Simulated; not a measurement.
# K2ZrSi3O9 (Wadeite): checks on the settings of a gradient run, part 4 of 4

More tests of how the quadrupolar parameters of K2ZrSi3O9 (Wadeite) respond to changes of cell, atoms or settings. The cell is a structure deposited in the COD. Its positions were relaxed in an earlier run. Planned: a check of ecutwfc with hubbard; a check of lower_state_search with ecutwfc; a check of algorithm with beta with ndim with hubbard with dispersion; a check of chi_scale.

DFT, PBE, plane-wave PAW, default files, scalar-relativistic, as far as a step names no other. Earlier steps stand in the parts before.

## (5) Settings changed: scf.initial_density.chi_scale = 0.1

input.yaml

```yaml
crystal:
  lattice:
    - [6.936, 0.0, 0.0]
    - [-3.468, 6.0067522006, 0.0]
    - [0.0, 0.0, 10.1822]
  atoms:
    - { symbol: K, position: [0.3333333333, 0.6666666667, 0.05470462] }
    - { symbol: K, position: [0.6666666667, 0.3333333333, 0.55470462] }
    - { symbol: K, position: [0.6666666667, 0.3333333333, 0.94529538] }
    - { symbol: K, position: [0.3333333333, 0.6666666667, 0.44529538] }
    - { symbol: Zr, position: [0.0, 0.0, 0.0] }
    - { symbol: Zr, position: [0.0, 0.0, 0.5] }
    - { symbol: Si, position: [0.3859122543, 0.2640874884, 0.25] }
    - { symbol: Si, position: [0.1218247659, 0.3859122543, 0.75] }
    - { symbol: Si, position: [0.7359125116, 0.1218247659, 0.25] }
    - { symbol: Si, position: [0.6140877457, 0.7359125116, 0.75] }
    - { symbol: Si, position: [0.8781752341, 0.6140877457, 0.25] }
    - { symbol: Si, position: [0.2640874884, 0.8781752341, 0.75] }
    - { symbol: O, position: [0.4807754854, 0.0874576799, 0.25] }
    - { symbol: O, position: [0.3933178054, 0.4807754854, 0.75] }
    - { symbol: O, position: [0.9125423201, 0.3933178054, 0.25] }
    - { symbol: O, position: [0.5192245146, 0.9125423201, 0.75] }
    - { symbol: O, position: [0.6066821946, 0.5192245146, 0.25] }
    - { symbol: O, position: [0.0874576799, 0.6066821946, 0.75] }
    - { symbol: O, position: [0.2544773118, 0.2430137173, 0.1154989882] }
    - { symbol: O, position: [0.0114635946, 0.2544773118, 0.6154989882] }
    - { symbol: O, position: [0.7569862827, 0.0114635946, 0.1154989882] }
    - { symbol: O, position: [0.7455226882, 0.7569862827, 0.6154989882] }
    - { symbol: O, position: [0.9885364054, 0.7455226882, 0.1154989882] }
    - { symbol: O, position: [0.2430137173, 0.9885364054, 0.6154989882] }
    - { symbol: O, position: [0.7455226882, 0.7569862827, 0.8845010118] }
    - { symbol: O, position: [0.9885364054, 0.7455226882, 0.3845010118] }
    - { symbol: O, position: [0.2430137173, 0.9885364054, 0.8845010118] }
    - { symbol: O, position: [0.2544773118, 0.2430137173, 0.3845010118] }
    - { symbol: O, position: [0.0114635946, 0.2544773118, 0.8845010118] }
    - { symbol: O, position: [0.7569862827, 0.0114635946, 0.3845010118] }
kpoints:
  mp_grid: { grid: [4, 4, 2] }
scf:
  occupations: { method: fermi_dirac, width: 0.02 }
  initial_density: { chi_scale: 0.1 }
hamiltonian:
  xc: pbe
  pseudopotentials: { kind: paw }
output:
  forces: true
  stress: true
  populations: true
  efg:
    quadrupole_moments_barn: { K: 0.0603, Zr: -0.176, O: -0.02558 }
    contact_densities: true
```

Started as:

```
> dft run input.yaml --threads 1 --pin off --max-ram 3072MiB --backend cpu --events-out ev --progress --plain --runs-dir out
```

The program printed:

```text
Warning: RAYON_NUM_THREADS=1 ignored (pool sized by the plan → 1); use --threads N
Zr: output.efg is read without spin–orbit coupling, which moves field gradients at and beside such atoms by some per cent and up to a factor of two; PAW files take it under magnetization.noncollinear and magnetization.spin_orbit
Engine: dft, aarch64-unknown-linux-gnu
Pseudopotentials: kind: paw
Pseudopotential: K, paw, valence charge 9, recommended cutoff 420 eV (normal), K.paw
Pseudopotential: Zr, paw, valence charge 12, recommended cutoff 420 eV (normal), Zr.paw
Pseudopotential: Si, paw, valence charge 4, recommended cutoff 420 eV (normal), Si.paw
Pseudopotential: O, paw, valence charge 6, recommended cutoff 420 eV (normal), O.paw
Functional definition: PBE
  parameter kappa = 0.804
  parameter beta = 0.06672455060314922
  exchange = pbe_x(kappa = kappa, mu = beta*pi^2/3)
  correlation = pbe_c(beta = beta)
Crystal: 30 atoms, lattice volume = 424.219 Å³
Basis set: ecut = 420 eV, 8285 PW (Γ), exchange–correlation on 96×96×144 points (8 copies of the dense FFT grid, shifted against one another)
Bands: 126, of which v1, the nominal top of the filled ones, is band 96 counted from 1 (95 counted from 0)
Symmetry: 12 space group operations
Space group: P63/m (ITA 176), of the structure as read, at distance tolerance 7.5e-5 Å
k-points: 8 of 32
Non-local potential: K, projectors of the file, l = 0: 3, l = 1: 2, l = 2: 2
Non-local potential: Zr, projectors of the file, l = 0: 3, l = 1: 2, l = 2: 2, l = 3: 2
Non-local potential: Si, projectors of the file, l = 0: 2, l = 1: 2, l = 2: 2
Non-local potential: O, projectors of the file, l = 0: 2, l = 1: 2, l = 2: 1
PAW form: soft (Blöchl's): semilocal exchange-correlation on the pseudo side does not see the compensation charge
PAW one-centre angular grid: K, 110 points (default); XC on 64 Gauss nodes
PAW one-centre angular grid: Zr, 590 points (default); XC on 64 Gauss nodes
PAW one-centre angular grid: Si, 110 points (default); XC on 64 Gauss nodes
PAW one-centre angular grid: O, 110 points (default); XC on 64 Gauss nodes
Initial density: superposition of atomic densities (chi_scale 0.1, normalization cell, long waves kept (reshape's long-wave potential 0.06 eV rms))
Initial wavefunctions: pseudopotential atomic-orbital guess
Functional: x = pbe(κ = 0.804, μ = 0.2195149727645171), c = pbe(β = 0.06672455060314922)
SCF iter   1: F=—  HF=-28597.262840 eV  |F-HF|=—  |Δ(HF+E_count)|=         —  Δρ=7.60e-2  dr2=3.17e1  ethr=3.10e-3  ⟨swp⟩=7.0  Hψ=4655  notcnv=0  defer=75
preconditioner: auto → Resta (q_TF=auto, 2.391 Å⁻¹)  ε∞=3.5  [insulator: Δε(μ)=4.656 eV  Ē_g=14.672 eV  σ=0.020 eV  W_gap=1.00  n_scr=96 (ndim 8)  ℏωp=23.4 eV  f_vac=0.000  D(μ)=0.00/eV (n_scr^D=0)  ε∞_Penn≈3.5]
SCF iter   2: F=—  HF=-28588.790174 eV  |F-HF|=—  |Δ(HF+E_count)|=    8.47e0  Δρ=3.65e-2  dr2=5.97e0  ethr=3.10e-3  ⟨swp⟩=3.0  Hψ=2020  notcnv=0  defer=186
SCF iter   3: F=—  HF=-28587.507238 eV  |F-HF|=—  |Δ(HF+E_count)|=    1.28e0  Δρ=1.50e-2  dr2=1.27e0  ethr=3.10e-3  ⟨swp⟩=3.0  Hψ=1737  notcnv=0  defer=183
SCF iter   4: F=—  HF=-28587.329285 eV  |F-HF|=—  |Δ(HF+E_count)|=   1.78e-1  Δρ=5.45e-3  dr2=1.15e-1  ethr=6.60e-4  ⟨swp⟩=2.5  Hψ=1499  notcnv=0  defer=183
SCF iter   5: F=—  HF=-28587.356586 eV  |F-HF|=—  |Δ(HF+E_count)|=   2.73e-2  Δρ=2.43e-3  dr2=2.01e-2  ethr=5.99e-5  ⟨swp⟩=2.5  Hψ=1731  notcnv=0  defer=185
SCF iter   6: F=—  HF=-28587.356013 eV  |F-HF|=—  |Δ(HF+E_count)|=   5.73e-4  Δρ=8.34e-4  dr2=2.31e-3  ethr=1.05e-5  ⟨swp⟩=2.0  Hψ=1543  notcnv=0  defer=185
SCF iter   7: F=—  HF=-28587.357626 eV  |F-HF|=—  |Δ(HF+E_count)|=   1.61e-3  Δρ=1.93e-4  dr2=1.36e-4  ethr=1.20e-6  ⟨swp⟩=2.0  Hψ=1521  notcnv=0  defer=185
SCF iter   8: F=—  HF=-28587.357796 eV  |F-HF|=—  |Δ(HF+E_count)|=   1.70e-4  Δρ=2.55e-5  dr2=3.59e-6  ethr=7.07e-8  ⟨swp⟩=2.0  Hψ=1385  notcnv=0  defer=185
SCF iter   9: F=—  HF=-28587.357745 eV  |F-HF|=—  |Δ(HF+E_count)|=   5.11e-5  Δρ=5.31e-6  dr2=1.67e-7  ethr=1.87e-9  ⟨swp⟩=2.0  Hψ=1587  notcnv=0  defer=185
SCF iter  10: F=-28587.357745 eV  HF=-28587.357745 eV  |F-HF|=4.95e-9  |Δ(HF+E_count)|=   8.83e-8  Δρ=1.34e-6  dr2=7.74e-9  ethr=5.21e-11  ⟨swp⟩=15.0  Hψ=5971  notcnv=0
SCF 1 converged in 10 iterations: F = -28587.357745 eV  dr2 = 7.74e-9
SCF converged after 10 iterations
Free energy (F): -28587.357745 eV
Harris-Foulkes:  -28587.357745 eV  (|F-HF|=4.95e-9)
Internal energy: -28587.357745 eV  (E = F + TS)
E sigma→0 (E₀):  -28587.357745 eV
Fermi energy:    6.952095 eV
--- Per-component energies (eV) ---
  E_band       = -1027.780157
  E_kinetic    = 5157.721169
  E_local      = -11870.654151  (includes V_loc(G=0)·N_el)
  E_nonlocal   = 1209.068264
  E_hartree    = 4231.253739
  E_xc         = -2544.410291
  E_vxc        = -3044.282805  (∫ρ·V_xc dr)
  E_paw        = -14965.179849  (= ΣΔE_a)
  E_vpaw       = -942.187049  (= ΣTr[D̂ρ^β])
  E_aug_tail   = 0.045601  (compensation charges beyond the density's cutoff)
  E_ewald      = -9805.202227
  E_smearing   = -0.000000  (= −TS)
  E_closure    = 0.000000  (closes the sum)
  Σ components = -28587.357745   (vs F -28587.357745, Δ=0.00e0)
--- Forces (eV/Å), atoms counted from 1 ---
  atom   1  K      0.00000000     0.00000000     0.00011206
  atom   2  K     -0.00000000    -0.00000000     0.00011206
  atom   3  K     -0.00000000    -0.00000000    -0.00011206
  atom   4  K      0.00000000     0.00000000    -0.00011206
  atom   5  Zr    -0.00000000     0.00000000     0.00000000
  atom   6  Zr     0.00000000     0.00000000    -0.00000000
  atom   7  Si    -0.00098200     0.00000250     0.00000000
  atom   8  Si    -0.00049317    -0.00084919     0.00000000
  atom   9  Si     0.00048884    -0.00085169     0.00000000
  atom  10  Si     0.00098200    -0.00000250     0.00000000
  atom  11  Si     0.00049317     0.00084919     0.00000000
  atom  12  Si    -0.00048884     0.00085169     0.00000000
  atom  13  O      0.00012901     0.00075898     0.00000000
  atom  14  O     -0.00059279     0.00049122     0.00000000
  atom  15  O     -0.00072180    -0.00026776     0.00000000
  atom  16  O     -0.00012901    -0.00075898     0.00000000
  atom  17  O      0.00059279    -0.00049122     0.00000000
  atom  18  O      0.00072180     0.00026776     0.00000000
  atom  19  O      0.00039094    -0.00000002     0.00027217
  atom  20  O      0.00019549     0.00033855     0.00027217
  atom  21  O     -0.00019545     0.00033858     0.00027217
  atom  22  O     -0.00039094     0.00000002     0.00027217
  atom  23  O     -0.00019549    -0.00033855     0.00027217
  atom  24  O      0.00019545    -0.00033858     0.00027217
  atom  25  O     -0.00039094     0.00000002    -0.00027217
  atom  26  O     -0.00019549    -0.00033855    -0.00027217
  atom  27  O      0.00019545    -0.00033858    -0.00027217
  atom  28  O      0.00039094    -0.00000002    -0.00027217
  atom  29  O      0.00019549     0.00033855    -0.00027217
  atom  30  O     -0.00019545     0.00033858    -0.00027217
  max |Σ_I F_I| component: 7.05e-19 eV/Å
--- Stress (GPa, compression-positive) ---
        2.322997       0.000000       0.000000
       -0.000000       2.322997       0.000000
        0.000000       0.000000       3.387535
  P = ⅓ Tr σ = 2.6778 GPa (26.778 kbar)
--- PAW observables at the nuclei: V_zz in 10²¹ V/m², potentials from the cell's mean, atoms counted from 1 ---
  atom   1  K  V_zz =    +2.817180   η = 0.0000   by run symmetry: allowed   C_q = +4.1076 MHz
            electrostatic potential = -2065.874781 V   contact ρ = 34766.563314 e/Å³
  atom   2  K  V_zz =    +2.817180   η = 0.0000   by run symmetry: allowed   C_q = +4.1076 MHz
            electrostatic potential = -2065.874781 V   contact ρ = 34766.563314 e/Å³
  atom   3  K  V_zz =    +2.817180   η = 0.0000   by run symmetry: allowed   C_q = +4.1076 MHz
            electrostatic potential = -2065.874781 V   contact ρ = 34766.563314 e/Å³
  atom   4  K  V_zz =    +2.817180   η = 0.0000   by run symmetry: allowed   C_q = +4.1076 MHz
            electrostatic potential = -2065.874781 V   contact ρ = 34766.563314 e/Å³
  atom   5  Zr V_zz =    -0.240328   η = 0.0000   by run symmetry: allowed   C_q = +1.0228 MHz
            electrostatic potential = -5919.374624 V   contact ρ = 490531.372419 e/Å³
  atom   6  Zr V_zz =    -0.240328   η = 0.0000   by run symmetry: allowed   C_q = +1.0228 MHz
            electrostatic potential = -5919.374624 V   contact ρ = 490531.372419 e/Å³
  atom   7  Si V_zz =    +3.129408   η = 0.9458   by run symmetry: allowed
            electrostatic potential = -1357.037874 V   contact ρ = 12802.478897 e/Å³
  atom   8  Si V_zz =    +3.129408   η = 0.9458   by run symmetry: allowed
            electrostatic potential = -1357.037874 V   contact ρ = 12802.478896 e/Å³
  atom   9  Si V_zz =    +3.129408   η = 0.9458   by run symmetry: allowed
            electrostatic potential = -1357.037874 V   contact ρ = 12802.478894 e/Å³
  atom  10  Si V_zz =    +3.129408   η = 0.9458   by run symmetry: allowed
            electrostatic potential = -1357.037874 V   contact ρ = 12802.478897 e/Å³
  atom  11  Si V_zz =    +3.129408   η = 0.9458   by run symmetry: allowed
            electrostatic potential = -1357.037874 V   contact ρ = 12802.478896 e/Å³
  atom  12  Si V_zz =    +3.129408   η = 0.9458   by run symmetry: allowed
            electrostatic potential = -1357.037874 V   contact ρ = 12802.478894 e/Å³
  atom  13  O  V_zz =    +7.842719   η = 0.4069   by run symmetry: allowed   C_q = -4.8509 MHz
            electrostatic potential = -620.699073 V   contact ρ = 2154.627922 e/Å³
  atom  14  O  V_zz =    +7.842719   η = 0.4069   by run symmetry: allowed   C_q = -4.8509 MHz
            electrostatic potential = -620.699073 V   contact ρ = 2154.627922 e/Å³
  atom  15  O  V_zz =    +7.842719   η = 0.4069   by run symmetry: allowed   C_q = -4.8509 MHz
            electrostatic potential = -620.699073 V   contact ρ = 2154.627922 e/Å³
  atom  16  O  V_zz =    +7.842719   η = 0.4069   by run symmetry: allowed   C_q = -4.8509 MHz
            electrostatic potential = -620.699073 V   contact ρ = 2154.627922 e/Å³
  atom  17  O  V_zz =    +7.842719   η = 0.4069   by run symmetry: allowed   C_q = -4.8509 MHz
            electrostatic potential = -620.699073 V   contact ρ = 2154.627922 e/Å³
  atom  18  O  V_zz =    +7.842719   η = 0.4069   by run symmetry: allowed   C_q = -4.8509 MHz
            electrostatic potential = -620.699073 V   contact ρ = 2154.627922 e/Å³
  atom  19  O  V_zz =    +4.975094   η = 0.1250   by run symmetry: allowed   C_q = -3.0772 MHz
            electrostatic potential = -621.560474 V   contact ρ = 2155.680220 e/Å³
  atom  20  O  V_zz =    +4.975094   η = 0.1250   by run symmetry: allowed   C_q = -3.0772 MHz
            electrostatic potential = -621.560474 V   contact ρ = 2155.680220 e/Å³
  atom  21  O  V_zz =    +4.975094   η = 0.1250   by run symmetry: allowed   C_q = -3.0772 MHz
            electrostatic potential = -621.560474 V   contact ρ = 2155.680220 e/Å³
  atom  22  O  V_zz =    +4.975094   η = 0.1250   by run symmetry: allowed   C_q = -3.0772 MHz
            electrostatic potential = -621.560474 V   contact ρ = 2155.680220 e/Å³
  atom  23  O  V_zz =    +4.975094   η = 0.1250   by run symmetry: allowed   C_q = -3.0772 MHz
            electrostatic potential = -621.560474 V   contact ρ = 2155.680220 e/Å³
  atom  24  O  V_zz =    +4.975094   η = 0.1250   by run symmetry: allowed   C_q = -3.0772 MHz
            electrostatic potential = -621.560474 V   contact ρ = 2155.680220 e/Å³
  atom  25  O  V_zz =    +4.975094   η = 0.1250   by run symmetry: allowed   C_q = -3.0772 MHz
            electrostatic potential = -621.560474 V   contact ρ = 2155.680220 e/Å³
  atom  26  O  V_zz =    +4.975094   η = 0.1250   by run symmetry: allowed   C_q = -3.0772 MHz
            electrostatic potential = -621.560474 V   contact ρ = 2155.680220 e/Å³
  atom  27  O  V_zz =    +4.975094   η = 0.1250   by run symmetry: allowed   C_q = -3.0772 MHz
            electrostatic potential = -621.560474 V   contact ρ = 2155.680220 e/Å³
  atom  28  O  V_zz =    +4.975094   η = 0.1250   by run symmetry: allowed   C_q = -3.0772 MHz
            electrostatic potential = -621.560474 V   contact ρ = 2155.680220 e/Å³
  atom  29  O  V_zz =    +4.975094   η = 0.1250   by run symmetry: allowed   C_q = -3.0772 MHz
            electrostatic potential = -621.560474 V   contact ρ = 2155.680220 e/Å³
  atom  30  O  V_zz =    +4.975094   η = 0.1250   by run symmetry: allowed   C_q = -3.0772 MHz
            electrostatic potential = -621.560474 V   contact ρ = 2155.680220 e/Å³
--- Band table (eV; the first three rows and the last of 8) ---
  k-point 0: bands = ["-42.5878", "-42.5878", "-23.1773", "-23.1708", "-23.1653", "-23.1592", "-20.8157", "-20.8157", "-20.8120", "-20.8120", "-20.7869", "-20.7775", "-14.6792", "-14.6315", "-13.5930", "-13.5930", "-13.5428", "-13.5428", "-12.5228", "-12.5228", "-12.4112", "-12.2306", "-12.2284", "-12.2284", "-12.0921", "-12.0921", "-11.9805", "-11.7077", "-11.7032", "-11.7032", "-6.8397", "-6.7999", "-6.7398", "-6.7312", "-6.6594", "-6.6594", "-6.6547", "-6.6547", "-6.5888", "-6.5888", "-6.5758", "-6.5758", "-2.8844", "-2.8844", "-2.6265", "-2.6265", "-1.1626", "-1.0898", "-0.5394", "0.0220", "0.0743", "0.1054", "0.2948", "0.2948", "0.4983", "0.4983", "0.6225", "0.6766", "1.0259", "1.0259", "1.1527", "1.1527", "1.7447", "1.7447", "1.7758", "1.7758", "1.7829", "1.9591", "2.4769", "2.4769", "2.5499", "2.5499", "2.6812", "2.8103", "2.8103", "2.8438", "2.9867", "3.0510", "3.0510", "3.2445", "3.2445", "3.3376", "3.4288", "3.4519", "3.4519", "3.5496", "3.5496", "3.6708", "3.6708", "3.7435", "4.0360", "4.0360", "4.0594", "4.2097", "4.3082", "4.3082", "9.4425", "9.7576", "9.7955", "9.7955", "10.1444", "10.1691", "10.1691", "11.2949", "11.9356", "12.2430", "12.3207", "12.5608", "12.5608", "12.9408", "12.9408", "12.9846", "12.9846", "12.9963", "13.3537", "13.3790", "13.3790", "13.3977", "13.3977", "13.6158", "13.7889", "13.8036", "13.8036", "14.1934", "14.1934", "14.2652"]
[... 3 lines left out ...]
--- Löwdin populations: 30 sites ---
  site symbol       q [e]
     0      K      8.1434
     1      K      8.1434
     2      K      8.1434
     3      K      8.1434
     4     Zr     10.4380
     5     Zr     10.4380
     6     Si      2.3572
     7     Si      2.3572
     8     Si      2.3572
     9     Si      2.3572
    10     Si      2.3572
    11     Si      2.3572
    12      O      6.8156
    13      O      6.8156
    14      O      6.8156
    15      O      6.8156
    16      O      6.8156
    17      O      6.8156
    18      O      6.8131
    19      O      6.8131
    20      O      6.8131
    21      O      6.8131
    22      O      6.8131
    23      O      6.8131
    24      O      6.8131
    25      O      6.8131
    26      O      6.8131
    27      O      6.8131
    28      O      6.8131
    29      O      6.8131
  spilling = 0.009147 (of n_electrons = 192.000000)
```

Run time: 44 s. Hardware: 1 thread of an Arm CPU, shared host; peak memory 0.89 GiB.

State: gap on the mesh 5.02 eV, largest force 0.001 eV/Å, pressure 2.7 GPa.

What changed since step 1 (V_zz in 10²¹ V/m²):

| site | atoms | V_zz, PBE relaxed | V_zz, chi_scale 0.1 | η, PBE relaxed | η, chi_scale 0.1 |
| --- | --- | --- | --- | --- | --- |
| K | 1, 2, 3, … | 2.82 | 2.82 | 0.00 | 0.00 |
| Zr | 5, 6 | -0.24 | -0.24 | 0.00 | 0.00 |
| Si | 7, 8, 9, … | 3.13 | 3.13 | 0.95 | 0.95 |
| O13 | 13, 14, 15, … | 7.84 | 7.84 | 0.41 | 0.41 |
| O19 | 19, 20, 21, … | 4.98 | 4.98 | 0.13 | 0.13 |

The sizes of the gradients above 0.15 moved by less than 0.1 % at any site. The free energy stayed within 0.1 meV/atom.

## (6) What came out

This closing draws on all 4 parts.

| quantity | value |
| --- | --- |
| state (step 1) | gap on the mesh 5.02 eV, largest force 0.001 eV/Å, pressure 2.7 GPa |
| V_zz by site, step 1 (10²¹ V/m²) | K 2.82, Zr -0.24, Si 3.13, O13 7.84, O19 4.98 |
| largest C_Q in size, step 1 | 4.85 MHz, ¹⁷O at O13 |
| step 2 (basis.ecutwfc = 250 eV, hamiltonian.hubbard changed) against step 1 | 5 % in the median, 12 % at the site that moves most (small gradients counted from 0.15; O13, 7.84 to 6.93); coarse settings |
| step 3 (scf.lower_state_search = standard, basis.ecutwfc = 500 eV) against step 1 | 0.2 % in the median, 1.5 % at the site that moves most (small gradients counted from 0.15; Zr, -0.240 to -0.237) |
| step 4 (scf.mixing.algorithm = anderson, scf.mixing.beta = 0.3, scf.mixing.ndim = 16, hamiltonian.hubbard changed, hamiltonian.dispersion = d4) against step 1 | 0.1 % in the median, 7 % at the site that moves most (small gradients counted from 0.15; Zr, -0.24 to -0.26) |
| step 5 (scf.initial_density.chi_scale = 0.1) against step 1 | less than 0.1 % at any site |

The largest gradient sits at O13 (2 Si at 1.66 Å, angle 133°; also 2 K at 3.25 Å). The program warns that gradients near heavy atoms lack spin–orbit coupling.
